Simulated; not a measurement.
**Molecular dynamics of Zr$_{2}$CuH$_{2}$**

input.yaml

```yaml
accuracy: low
crystal:
  lattice:
    - [6.516216, 0.0, 0.0]
    - [0.0, 6.516216, 0.0]
    - [0.0, 0.0, 11.790938]
  atoms:
    - { symbol: Zr, position: [0.01161997, 0.01960444, 0.64767361] }
    - { symbol: Zr, position: [0.01559381, 0.00771031, 0.35456043] }
    - { symbol: Cu, position: [0.00754459, -0.01617568, -0.00124355] }
    - { symbol: H, position: [0.02177823, 0.26061475, 0.26081781] }
    - { symbol: H, position: [0.27871365, -0.03682221, 0.24710482] }
    - { symbol: Zr, position: [0.49632137, -0.00771127, 0.64397863] }
    - { symbol: Zr, position: [0.52493129, -0.00144, 0.35019309] }
    - { symbol: Cu, position: [0.48719844, -0.00263799, 0.01243072] }
    - { symbol: H, position: [0.51898788, 0.2598408, 0.23610138] }
    - { symbol: H, position: [0.7620871, -0.01010268, 0.22939068] }
    - { symbol: Zr, position: [-0.00732937, 0.50316196, 0.63451043] }
    - { symbol: Zr, position: [-0.01896283, 0.49908263, 0.36793697] }
    - { symbol: Cu, position: [0.03025918, 0.48950623, -0.00889373] }
    - { symbol: H, position: [-0.00603496, 0.76875794, 0.27302839] }
    - { symbol: H, position: [0.22883215, 0.49960077, 0.2572649] }
    - { symbol: Zr, position: [0.27053329, 0.2606475, 0.14076202] }
    - { symbol: Zr, position: [0.24147588, 0.23790712, 0.8678367] }
    - { symbol: Cu, position: [0.28103074, 0.23955968, 0.5012181] }
    - { symbol: H, position: [0.23534588, 0.50052462, 0.74951738] }
    - { symbol: H, position: [0.50661552, 0.25793541, 0.75208884] }
    - { symbol: Zr, position: [0.49286972, 0.50123322, 0.64341108] }
    - { symbol: Zr, position: [0.49253623, 0.49841938, 0.33682114] }
    - { symbol: Cu, position: [0.47277686, 0.52471407, -0.0054826] }
    - { symbol: H, position: [0.48224739, 0.74894241, 0.24939257] }
    - { symbol: H, position: [0.76619378, 0.48857007, 0.24803882] }
    - { symbol: Zr, position: [0.76450876, 0.25589897, 0.12349332] }
    - { symbol: Zr, position: [0.75623451, 0.23742714, 0.86061325] }
    - { symbol: Cu, position: [0.7476514, 0.2370278, 0.50236312] }
    - { symbol: H, position: [0.74538457, 0.5150425, 0.76366632] }
    - { symbol: H, position: [-0.00648566, 0.25653528, 0.75426867] }
    - { symbol: Zr, position: [0.24000203, 0.7425409, 0.13990618] }
    - { symbol: Zr, position: [0.24667593, 0.75766353, 0.85744405] }
    - { symbol: Cu, position: [0.24312988, 0.77344554, 0.50916119] }
    - { symbol: H, position: [0.24769388, -0.00798026, 0.76121954] }
    - { symbol: H, position: [0.52404606, 0.75679648, 0.75624447] }
    - { symbol: Zr, position: [0.74188353, 0.74557316, 0.14569865] }
    - { symbol: Zr, position: [0.73970288, 0.74686807, 0.88105284] }
    - { symbol: Cu, position: [0.71703269, 0.74769887, 0.49550329] }
    - { symbol: H, position: [0.77723554, 0.00660478, 0.76760149] }
    - { symbol: H, position: [-0.01739434, 0.75257867, 0.74721037] }
basis:
  ecutwfc: 420.0
kpoints:
  mp_grid: { grid: [2, 2, 1] }
hamiltonian:
  xc: pbe
scf:
  occupations: { method: fermi_dirac, width: 0.05 }
  lower_state_search: "off"
md:
  timestep: 0.5
  n_steps: 400
  ensemble: nve
  temperature: 1440.0
  initial_velocities: maxwell_boltzmann
  seed: 360184
```

Launched with:

```bash
$ dft run input.yaml --threads 4 --pin off --max-ram 10240MiB --backend cpu --events-out ev --progress --plain --runs-dir out
```

It goes on from the last frame of an earlier run, with new velocities.

Output, in part (step lines):

```
md step     0: t =     0.00 fs  T =  1440.0 K  F+E_penalty+E_count = -120209.45205166 eV  E_kin = 7.259242 eV  conserved = -120202.19281012 eV  (11 SCF iters)
md step     1: t =     0.50 fs  T =  1435.2 K  F+E_penalty+E_count = -120209.42803794 eV  E_kin = 7.235203 eV  conserved = -120202.19283466 eV  (8 SCF iters)
md step     2: t =     1.00 fs  T =  1425.6 K  F+E_penalty+E_count = -120209.37945006 eV  E_kin = 7.186595 eV  conserved = -120202.19285538 eV  (8 SCF iters)
md step     3: t =     1.50 fs  T =  1411.1 K  F+E_penalty+E_count = -120209.30648815 eV  E_kin = 7.113615 eV  conserved = -120202.19287338 eV  (8 SCF iters)
md step     4: t =     2.00 fs  T =  1391.9 K  F+E_penalty+E_count = -120209.20945199 eV  E_kin = 7.016576 eV  conserved = -120202.19287590 eV  (8 SCF iters)
md step     5: t =     2.50 fs  T =  1368.0 K  F+E_penalty+E_count = -120209.08892990 eV  E_kin = 6.896094 eV  conserved = -120202.19283594 eV  (4 SCF iters)
md step     6: t =     3.00 fs  T =  1339.7 K  F+E_penalty+E_count = -120208.94620017 eV  E_kin = 6.753485 eV  conserved = -120202.19271539 eV  (3 SCF iters)
md step     7: t =     3.50 fs  T =  1307.5 K  F+E_penalty+E_count = -120208.78378330 eV  E_kin = 6.591308 eV  conserved = -120202.19247556 eV  (3 SCF iters)
[... lines left out ...]
```

The steps, from the saved trajectory:

```json
{"time (fs)": "0", "T (K)": "1440", "potential energy less start (eV)": "0.000", "conserved less start (meV/atom)": "0.00"}
{"time (fs)": "6.5", "T (K)": "1110", "potential energy less start (eV)": "1.669", "conserved less start (meV/atom)": "0.10"}
{"time (fs)": "13", "T (K)": "1311", "potential energy less start (eV)": "0.652", "conserved less start (meV/atom)": "-0.02"}
{"time (fs)": "19.5", "T (K)": "1053", "potential energy less start (eV)": "1.955", "conserved less start (meV/atom)": "0.06"}
{"time (fs)": "26", "T (K)": "1001", "potential energy less start (eV)": "2.214", "conserved less start (meV/atom)": "0.04"}
{"time (fs)": "32.5", "T (K)": "986", "potential energy less start (eV)": "2.291", "conserved less start (meV/atom)": "0.03"}
{"time (fs)": "39", "T (K)": "895", "potential energy less start (eV)": "2.750", "conserved less start (meV/atom)": "0.03"}
{"time (fs)": "45.5", "T (K)": "865", "potential energy less start (eV)": "2.897", "conserved less start (meV/atom)": "0.02"}
{"time (fs)": "52", "T (K)": "763", "potential energy less start (eV)": "3.414", "conserved less start (meV/atom)": "0.08"}
{"time (fs)": "58.5", "T (K)": "897", "potential energy less start (eV)": "2.738", "conserved less start (meV/atom)": "0.02"}
{"time (fs)": "65", "T (K)": "838", "potential energy less start (eV)": "3.034", "conserved less start (meV/atom)": "0.04"}
{"time (fs)": "71.5", "T (K)": "876", "potential energy less start (eV)": "2.845", "conserved less start (meV/atom)": "0.05"}
{"time (fs)": "78", "T (K)": "939", "potential energy less start (eV)": "2.528", "conserved less start (meV/atom)": "0.02"}
{"time (fs)": "84.5", "T (K)": "868", "potential energy less start (eV)": "2.886", "conserved less start (meV/atom)": "0.05"}
{"time (fs)": "91", "T (K)": "919", "potential energy less start (eV)": "2.626", "conserved less start (meV/atom)": "0.05"}
{"time (fs)": "97.5", "T (K)": "903", "potential energy less start (eV)": "2.708", "conserved less start (meV/atom)": "0.04"}
{"time (fs)": "104", "T (K)": "1012", "potential energy less start (eV)": "2.160", "conserved less start (meV/atom)": "0.02"}
{"time (fs)": "110.5", "T (K)": "900", "potential energy less start (eV)": "2.723", "conserved less start (meV/atom)": "0.07"}
{"time (fs)": "117", "T (K)": "958", "potential energy less start (eV)": "2.429", "conserved less start (meV/atom)": "0.03"}
{"time (fs)": "123.5", "T (K)": "998", "potential energy less start (eV)": "2.232", "conserved less start (meV/atom)": "0.04"}
{"time (fs)": "130", "T (K)": "904", "potential energy less start (eV)": "2.704", "conserved less start (meV/atom)": "0.07"}
{"time (fs)": "136.5", "T (K)": "955", "potential energy less start (eV)": "2.445", "conserved less start (meV/atom)": "0.02"}
{"time (fs)": "143", "T (K)": "989", "potential energy less start (eV)": "2.276", "conserved less start (meV/atom)": "0.02"}
{"time (fs)": "149.5", "T (K)": "919", "potential energy less start (eV)": "2.627", "conserved less start (meV/atom)": "0.05"}
{"time (fs)": "156", "T (K)": "949", "potential energy less start (eV)": "2.475", "conserved less start (meV/atom)": "0.05"}
{"time (fs)": "162.5", "T (K)": "984", "potential energy less start (eV)": "2.303", "conserved less start (meV/atom)": "0.06"}
{"time (fs)": "169", "T (K)": "964", "potential energy less start (eV)": "2.403", "conserved less start (meV/atom)": "0.05"}
{"time (fs)": "175.5", "T (K)": "1014", "potential energy less start (eV)": "2.149", "conserved less start (meV/atom)": "0.02"}
{"time (fs)": "182", "T (K)": "1017", "potential energy less start (eV)": "2.136", "conserved less start (meV/atom)": "0.04"}
{"time (fs)": "188.5", "T (K)": "1016", "potential energy less start (eV)": "2.138", "conserved less start (meV/atom)": "0.03"}
{"time (fs)": "195", "T (K)": "1070", "potential energy less start (eV)": "1.864", "conserved less start (meV/atom)": "0.02"}
```

All steps were run. The conserved energy stayed within 0.12 meV per atom of its start (net change 0.046 meV per atom), so the integration is sound. A run of 0.2 ps of so small a system gives no equilibrium averages. Limits of this set-up: coarse k mesh, low accuracy level.

Mean squared displacements from the first frame to the last, about the centre of mass: Zr 0.10 Å², Cu 0.10 Å², H 0.13 Å².

Last frame:

```xyz
40
Lattice="6.5162 0.0000 0.0000 0.0000 6.5162 0.0000 0.0000 0.0000 11.7909" Properties=species:S:1:pos:R:3
Zr -0.024 0.102 7.687
Zr -0.023 0.035 4.322
Cu -0.154 0.086 -0.009
H -0.035 1.644 2.843
H 1.582 0.154 2.973
Zr 3.169 0.033 7.484
Zr 3.108 0.017 4.299
Cu 3.527 -0.024 0.125
H 3.129 1.537 3.249
H 4.896 0.077 2.892
Zr 0.179 3.293 7.511
Zr 0.148 3.391 4.207
Cu -0.255 2.977 -0.121
H 0.008 4.944 3.012
H 1.720 3.162 2.722
Zr 1.325 1.485 1.431
Zr 1.941 1.626 10.053
Cu 1.616 1.627 5.883
H 1.682 3.484 8.968
H 3.396 1.896 8.752
Zr 3.176 3.198 7.515
Zr 3.378 3.147 4.275
Cu 3.220 3.225 -0.049
H 3.266 4.603 3.143
H 4.973 3.269 3.034
Zr 4.590 1.657 1.738
Zr 5.044 1.691 9.861
Cu 5.043 1.749 6.225
H 4.790 3.614 8.484
H 0.286 1.644 8.927
Zr 1.732 4.692 1.780
Zr 1.695 5.064 10.213
Cu 1.447 4.915 6.100
H 1.799 0.016 8.812
H 3.075 5.028 8.796
Zr 5.059 4.908 1.554
Zr 4.849 4.939 10.026
Cu 4.747 4.719 5.962
H 4.794 0.302 8.714
H -0.044 4.816 8.844
```

Run time: 20 min on 4 threads of Intel(R) Xeon(R) 6975P-C (Granite Rapids), on a shared host, peak memory 2.7 GiB.
